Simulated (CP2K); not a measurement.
# CBr2Cl2 (dibromodichloromethane): a chain of runs

Wanted: a structure relaxation (PDG), then vibrational wavenumbers, then a saddle-point search of CBr2Cl2 (dibromodichloromethane). 

The calculation is run with CP2K 2026.2.

2 further runs of the same task are left out: 2 set aside as unsound or not needed.

**Measured values to compare with.**

From Active Thermochemical Tables, for the gas at 298.15 K: heat of formation 0.8 kcal/mol.

How close the calculation comes is told below.

## 1. Starting point

CBr2Cl2: 5 atoms, total charge 0, spin state singlet. SMILES: `ClC(Cl)(Br)Br`. All atoms were displaced at random from a relaxed shape. The run starts from this shape.

Bond lengths: Cl1–C2 1.816 Å, C2–Cl3 1.775 Å, C2–Br4 1.960 Å, C2–Br5 1.903 Å. Angles: Cl1–C2–Cl3 106.3°, Cl1–C2–Br4 108.9°, Cl1–C2–Br5 110.1°, Cl3–C2–Br4 105.6°, Cl3–C2–Br5 113.6°, Br4–C2–Br5 112.0°.

## 2. A structure relaxation at PDG (run 1)

Input file mol.inp:

```
&global
  project_name mol
  run_type GEO_OPT
  print_level LOW
&end global
&force_eval
  method QUICKSTEP
  &dft
    charge 0
    multiplicity 1
    # Quickstep
    &qs
      method PDG
      eps_default 1.0E-10
      &se
        &coulomb
          cutoff [angstrom] 50
          rc_range [angstrom] 0
        &end coulomb
        &exchange
          cutoff [angstrom] 50
          rc_range [angstrom] 0
        &end exchange
      &end se
    &end qs
    &poisson
      periodic NONE
      poisson_solver ANALYTIC
    &end poisson
    &scf
      scf_guess ATOMIC
      eps_scf 1.0E-07
      max_scf 150
      added_mos 8
      &diagonalization
        algorithm STANDARD
      &end diagonalization
      &mixing
        method DIRECT_P_MIXING
        alpha 0.4
      &end mixing
    &end scf
    # extra output
    &print
      &moments
        periodic F
        reference COM
        max_moment 1
      &end moments
      &mulliken OFF
      &end mulliken
      &hirshfeld OFF
      &end hirshfeld
    &end print
  &end dft
  # structure
  &subsys
    # box in angstrom
    &cell
      abc [angstrom] 18.9 18.4 18.9
      periodic NONE
    &end cell
    &coord
      Cl    10.035543     8.324237    10.883332
      C      9.502359     9.251330     9.416259
      Cl     8.009216    10.094287     9.875850
      Br     8.982166     7.981714     8.016668
      Br    10.890784    10.418286     8.841671
    &end coord
  &end subsys
&end force_eval
# ionic moves
&motion
  &geo_opt
    optimizer BFGS
    max_iter 100
    max_force 1.0E-04
    rms_force 6.7E-05
  &end geo_opt
  # extra output
  &print
    &trajectory
      &each
        geo_opt 1
      &end each
    &end trajectory
    &forces ON
      &each
        geo_opt 1
      &end each
    &end forces
    &restart OFF
    &end restart
    &restart_history OFF
    &end restart_history
  &end print
&end motion
```

On the command line:

```bash
$ OMP_NUM_THREADS=1 cp2k.psmp -i mol.inp > mol.out 2>&1
```

The program printed:

```text
CP2K| version string:                                       CP2K version 2026.2
[...]
 GLOBAL| Method name                                                        CP2K
[...]
 GLOBAL| Run type                                                        GEO_OPT
[...]
 *** WARNING in qs_environment.F:2210 :: More added MOs requested than     ***
 *** available. The full set of unoccupied MOs will be used. Use           ***
 *** 'ADDED_MOS -1' to always use all available MOs and to get rid of this ***
[...]
                             - Atoms:                                          5
[...]
                             - Spherical basis functions:                     20
[...]
 Number of electrons:                                                         32
[...]
     1 P_Mix/Diag. 0.40E+00    0.0     0.57876030       -49.8348973954 -4.98E+01
[...]
  *** SCF run converged in    25 steps ***
[...]
 ENERGY| Total FORCE_EVAL ( QS ) energy [hartree]            -52.869839283270899
[...]
 OPT| Step number                                                              0
[...]
 OPT| Total energy [hartree]                                      -52.8698392833
[...]
 OPT| Step number                                                              7
[...]
 OPT| Total energy [hartree]                                      -52.8923363856
[...]
 OPT| Step number                                                              8
[...]
 OPT| Total energy [hartree]                                      -52.8923364504
[...]
 ***                    GEOMETRY OPTIMIZATION COMPLETED                      ***
[...]
     3 DIIS/Diag.  0.12E-07    0.0     0.00000008       -52.8923364504 -7.11E-15
  *** SCF run converged in     3 steps ***
  Core-core repulsion energy [eV]:                           2206.53544771957741
  Core Hamiltonian energy [eV]:                             -2317.73613315240664
  Two-electron integral energy [eV]:                        -2656.14596957897720
  Electronic energy [eV]:                                   -3645.80911794189524
  Total energy [eV]:                                        -1439.27367022231829
  Atomic reference energy [eV]:                              1439.13027186191471
  Heat of formation [kcal/mol]:                                -3.30684501110330
[...]
 SE_DIPOLE| Moment [Debye]          0.23107992      -0.00798200      -0.49133024
 SE_DIPOLE| Derivative [a.u.]       0.00000000       0.00000000       0.00000000
 ENERGY| Total FORCE_EVAL ( QS ) energy [hartree]            -52.892336450413211
[...]
```

Run time: 0.34 s. Hardware: 1 thread of Arm Neoverse V2, shared host.

Step by step:

| step | energy from the first frame kept (eV) | largest force (eV/Å) |
| --- | --- | --- |
| 1 | 0.0000 | 1.6487 |
| 2 | -0.1289 | 1.5860 |
| 3 | -0.2013 | 0.3410 |
| 4 | -0.2177 | 0.1104 |
| 5 | -0.2200 | 0.0684 |
| 6 | -0.2204 | 0.0176 |
| 7 | -0.2205 | 0.0074 |
| 8 | -0.2205 | 0.0013 |
| 9 | -0.2205 | 0.0013 |

After the run. Bond lengths: Cl1–C2 1.676 Å, C2–Cl3 1.676 Å, C2–Br4 1.847 Å, C2–Br5 1.847 Å. Angles: Cl1–C2–Cl3 115.5°, Cl1–C2–Br4 110.0°, Cl1–C2–Br5 110.0°, Cl3–C2–Br4 110.0°, Cl3–C2–Br5 110.0°, Br4–C2–Br5 100.2°.

## 3. The harmonic vibrations at PDG (run 2)

Input file job.inp:

```
&FORCE_EVAL
    METHOD QS
    &DFT
        &QS
            METHOD PDG
            EPS_DEFAULT 1.0E-10
            &SE
                &COULOMB
                    CUTOFF [angstrom] 50
                    RC_RANGE [angstrom] 0
                &END COULOMB
                &EXCHANGE
                    CUTOFF [angstrom] 50
                    RC_RANGE [angstrom] 0
                &END EXCHANGE
            &END SE
        &END QS
        &POISSON
            PERIODIC NONE
            POISSON_SOLVER ANALYTIC
        &END POISSON
        &SCF
            SCF_GUESS ATOMIC
            EPS_SCF 1.0E-08
            MAX_SCF 150
            ADDED_MOS 8
            &DIAGONALIZATION
                ALGORITHM STANDARD
            &END DIAGONALIZATION
            &MIXING
                METHOD DIRECT_P_MIXING
                ALPHA 0.4
            &END MIXING
        &END SCF
        &PRINT
            &MOMENTS
                PERIODIC F
                REFERENCE COM
                MAX_MOMENT 1
            &END MOMENTS
            &MULLIKEN OFF
            &END MULLIKEN
            &HIRSHFELD OFF
            &END HIRSHFELD
        &END PRINT
    &END DFT
    &SUBSYS
        &CELL
            ABC 18.7 18.2 18.7
            PERIODIC NONE
        &END CELL
        &COORD
            Cl     9.979213     8.233627    10.713599
            C      9.372579     9.117683     9.425135
            Cl     8.004575    10.028533     9.754951
            Br     9.058111     8.003276     7.986400
            Br    10.695425    10.196724     8.720473
        &END COORD
    &END SUBSYS
&END FORCE_EVAL

&VIBRATIONAL_ANALYSIS
    DX 0.01
    INTENSITIES T
    NPROC_REP 1
    &PRINT
        &PROGRAM_RUN_INFO ON
        &END PROGRAM_RUN_INFO
    &END PRINT
&END VIBRATIONAL_ANALYSIS

&GLOBAL
    PROJECT job
    RUN_TYPE VIBRATIONAL_ANALYSIS
    PRINT_LEVEL LOW
&END GLOBAL
```

On the command line:

```bash
$ OMP_NUM_THREADS=1 cp2k.psmp -i job.inp > job.out 2>&1
```

The program printed:

```text
CP2K| version string:                                       CP2K version 2026.2
[...]
 GLOBAL| Method name                                                        CP2K
[...]
 GLOBAL| Run type                                           VIBRATIONAL_ANALYSIS
[...]
 *** WARNING in qs_environment.F:2210 :: More added MOs requested than     ***
 *** available. The full set of unoccupied MOs will be used. Use           ***
 *** 'ADDED_MOS -1' to always use all available MOs and to get rid of this ***
[...]
                             - Atoms:                                          5
[...]
                             - Spherical basis functions:                     20
[...]
  Dipole moment [Debye]
    X=   -0.00021350 Y=   -0.00012010 Z=    0.00140553     Total=     0.00142672
 VIB|
[...]
 VIB|Frequency (cm^-1)  1.5661031354E+02    1.7025125649E+02    2.2331997742E+02
 VIB|IR int (KM/Mole)   3.0789922486E-08    2.0040408049E-01    3.7913693205E+00
[...]
 VIB|Frequency (cm^-1)  2.3464535410E+02    2.5721535259E+02    4.5736363104E+02
 VIB|IR int (KM/Mole)   4.3740146932E+00    3.1794199071E+00    1.8660924953E-01
[...]
 VIB|Frequency (cm^-1)  8.0066309086E+02    8.4845631959E+02    8.4888819759E+02
 VIB|IR int (KM/Mole)   8.2237813631E+01    1.0971978538E+02    1.2521891968E+02
[...]
```

Wall time 1.1 s (1 thread of Arm Neoverse V2, shared host).

## 4. A transition-state search at PDG (run 3)

Input file qs.inp:

```
&GLOBAL
  PROJECT_NAME qs
  RUN_TYPE GEO_OPT
  PRINT_LEVEL LOW
&END

&FORCE_EVAL
  METHOD Quickstep
  &DFT
    &QS
      METHOD PDG
      EPS_DEFAULT 1.0E-10
      &SE
        &COULOMB
          CUTOFF [angstrom] 50
          RC_RANGE [angstrom] 0
        &END
        &EXCHANGE
          CUTOFF [angstrom] 50
          RC_RANGE [angstrom] 0
        &END
      &END
    &END
    &POISSON
      PERIODIC NONE
      POISSON_SOLVER ANALYTIC
    &END
    &SCF
      SCF_GUESS ATOMIC
      EPS_SCF 1.0E-08
      MAX_SCF 150
      ADDED_MOS 8
      &DIAGONALIZATION
        ALGORITHM STANDARD
      &END
      &MIXING
        METHOD DIRECT_P_MIXING
        ALPHA 0.4
      &END
    &END
    &PRINT
      &MOMENTS
        PERIODIC F
        REFERENCE COM
        MAX_MOMENT 1
      &END
      &MULLIKEN OFF
      &END
      &HIRSHFELD OFF
      &END
    &END
  &END
  &SUBSYS
    &CELL
      ABC 18.2 18.6 18.5
      PERIODIC NONE
    &END
    &COORD
      Cl     9.360968     8.002401    10.507940
      C      9.053152     9.286602     9.353336
      Cl     7.983845    10.597599     9.817193
      Br     8.898670     8.026987     7.992060
      Br    10.216154    10.510843     8.570863
    &END
  &END
&END

&MOTION
  &GEO_OPT
    TYPE TRANSITION_STATE
    OPTIMIZER CG
    MAX_ITER 80
    MAX_FORCE 6.0E-4
    RMS_FORCE 4.0E-4
    &CG
      &LINE_SEARCH
        TYPE 2PNT
        &2PNT
          MAX_ALLOWED_STEP 0.15
          LINMIN_GRAD_ONLY T
        &END
      &END
    &END
    &TRANSITION_STATE
      METHOD DIMER
      &DIMER
        DR [angstrom] 0.01
        INTERPOLATE_GRADIENT T
        ANGLE_TOLERANCE [deg] 5.0
        &ROT_OPT
          OPTIMIZER CG
          MAX_ITER 10
          &CG
            &LINE_SEARCH
              TYPE 2PNT
              &2PNT
                MAX_ALLOWED_STEP 0.15
              &END
            &END
          &END
        &END
        &DIMER_VECTOR
           -0.37356  -0.50018  -0.16721
           -0.00004   0.00000   0.00011
            0.37334   0.50019   0.16766
            0.19995  -0.18151   0.09694
           -0.19984   0.18150  -0.09715
        &END
      &END
    &END
  &END
  &PRINT
    &TRAJECTORY
      &EACH
        GEO_OPT 1
      &END
    &END
    &FORCES ON
      &EACH
        GEO_OPT 1
      &END
    &END
    &RESTART OFF
    &END
    &RESTART_HISTORY OFF
    &END
  &END
&END
```

On the command line:

```bash
$ OMP_NUM_THREADS=1 cp2k.psmp qs.inp > qs.out
```

The program printed:

```text
CP2K| version string:                                       CP2K version 2026.2
 CP2K| Input file name                                                    qs.inp

[... 212 lines left out ...]
  *** SCF run converged in    32 steps ***
[... 282 lines left out ...]
 OPT| Convergence limit for angle step size                         0.0872664626
[... 310 lines left out ...]
 SE_DIPOLE| Dipole type                                             non-periodic
[... 216 lines left out ...]
 SE_DIPOLE| Moment [Debye]          0.18870381      -0.00650009      -0.40135687
[... 231 lines left out ...]
 SE_DIPOLE| Moment [Debye]          0.19966248      -0.00688668      -0.42466712
[... 297 lines left out ...]
  *** SCF run converged in    63 steps ***
[... 362 lines left out ...]
 OPT| Maximum step size is converged                                          NO
[... 397 lines left out ...]
  Total energy [eV]:                                        -1435.26787515028127
[... 260 lines left out ...]
 *  \___/     SCF run NOT converged. To continue the calculation regardless,   *
 *    |             please set the keyword IGNORE_CONVERGENCE_FAILURE.         *
[... 5 lines left out ...]
 ===== Routine Calling Stack =====

           15 scf_env_do_scf
           14 qs_energies
           13 qs_forces
           12 cp_eval_at_ts_low
           11 cp_eval_at_ts
           10 cp_eval_at
            9 cp_cg_main
            8 geoopt_cg
            7 cp_rot_opt
            6 cp_eval_at_ts
            5 cp_eval_at
            4 cp_cg_main
            3 geoopt_cg
            2 cp_geo_opt
            1 CP2K

Program received signal SIGABRT: Process abort signal.

Backtrace for this error:
#0  0x4b3d6288f957 in ???
#1  0x4b3d83144cac in __pthread_kill_implementation
#2  0x4b3d830ebfb7 in raise
#3  0x4b3d830d5d37 in abort
#4  0x4b3d62f62d83 in ???
#5  0x4b3d62f64297 in ???
#6  0x4b3d63e399ab in ???
#7  0x4b3d63e43c7b in ???
#8  0x4b3d63cb555b in ???
#9  0x4b3d62b44d13 in ???
#10  0x4b3d6293a0cf in ???
#11  0x4b3d650eb857 in ???
#12  0x4b3d650ed1a7 in ???
#13  0x4b3d6440f327 in ???
#14  0x4b3d643ed5ff in ???
#15  0x4b3d6440e9fb in ???
#16  0x4b3d650ee277 in ???
#17  0x4b3d6440f327 in ???
#18  0x4b3d643ee603 in ???
#19  0x4b3d6440ed83 in ???
#20  0x4b3d63216f57 in ???
#21  0x4b3d63219d0b in ???
#22  0x4b3d62930db3 in ???
#23  0x4b3d6292ef13 in ???
#24  0x4b3d830d6573 in __libc_start_call_main
#25  0x4b3d830d6657 in __libc_start_main_impl
#26  0x4b3d6292f06f in ???
#27  0xffffffffffffffff in ???
```

It took 3.6 s on 1 thread of Arm Neoverse V2, shared host.

The iterations ended before the threshold was met.

## 5. Summary of results

| quantity | value |
| --- | --- |
| run 1, PDG: total energy at the end | -52.89234 Eh |
| run 1, PDG: dipole moment (of the density that the program reports) | 0.54 D |
| run 1, PDG: heat of formation | -3.3 kcal/mol |
| run 2, PDG: lowest harmonic wavenumber | 157 cm⁻¹ |
| run 2, PDG: highest harmonic wavenumber | 849 cm⁻¹ |
| run 2, PDG: zero-point energy | 23.9 kJ/mol |
| run 3, PDG | no result (not converged) |

What this shows: The optimisation (run 1, PDG) took 8 steps and changed the energy by -0.612 eV. The measured heat of formation at 298 K is 0.8 kcal/mol (Active Thermochemical Tables); the method is off by -4.1 kcal/mol. All 9 modes (run 2, PDG) are real, so the shape is a minimum at this level. 1 of the 3 runs did not end normally.
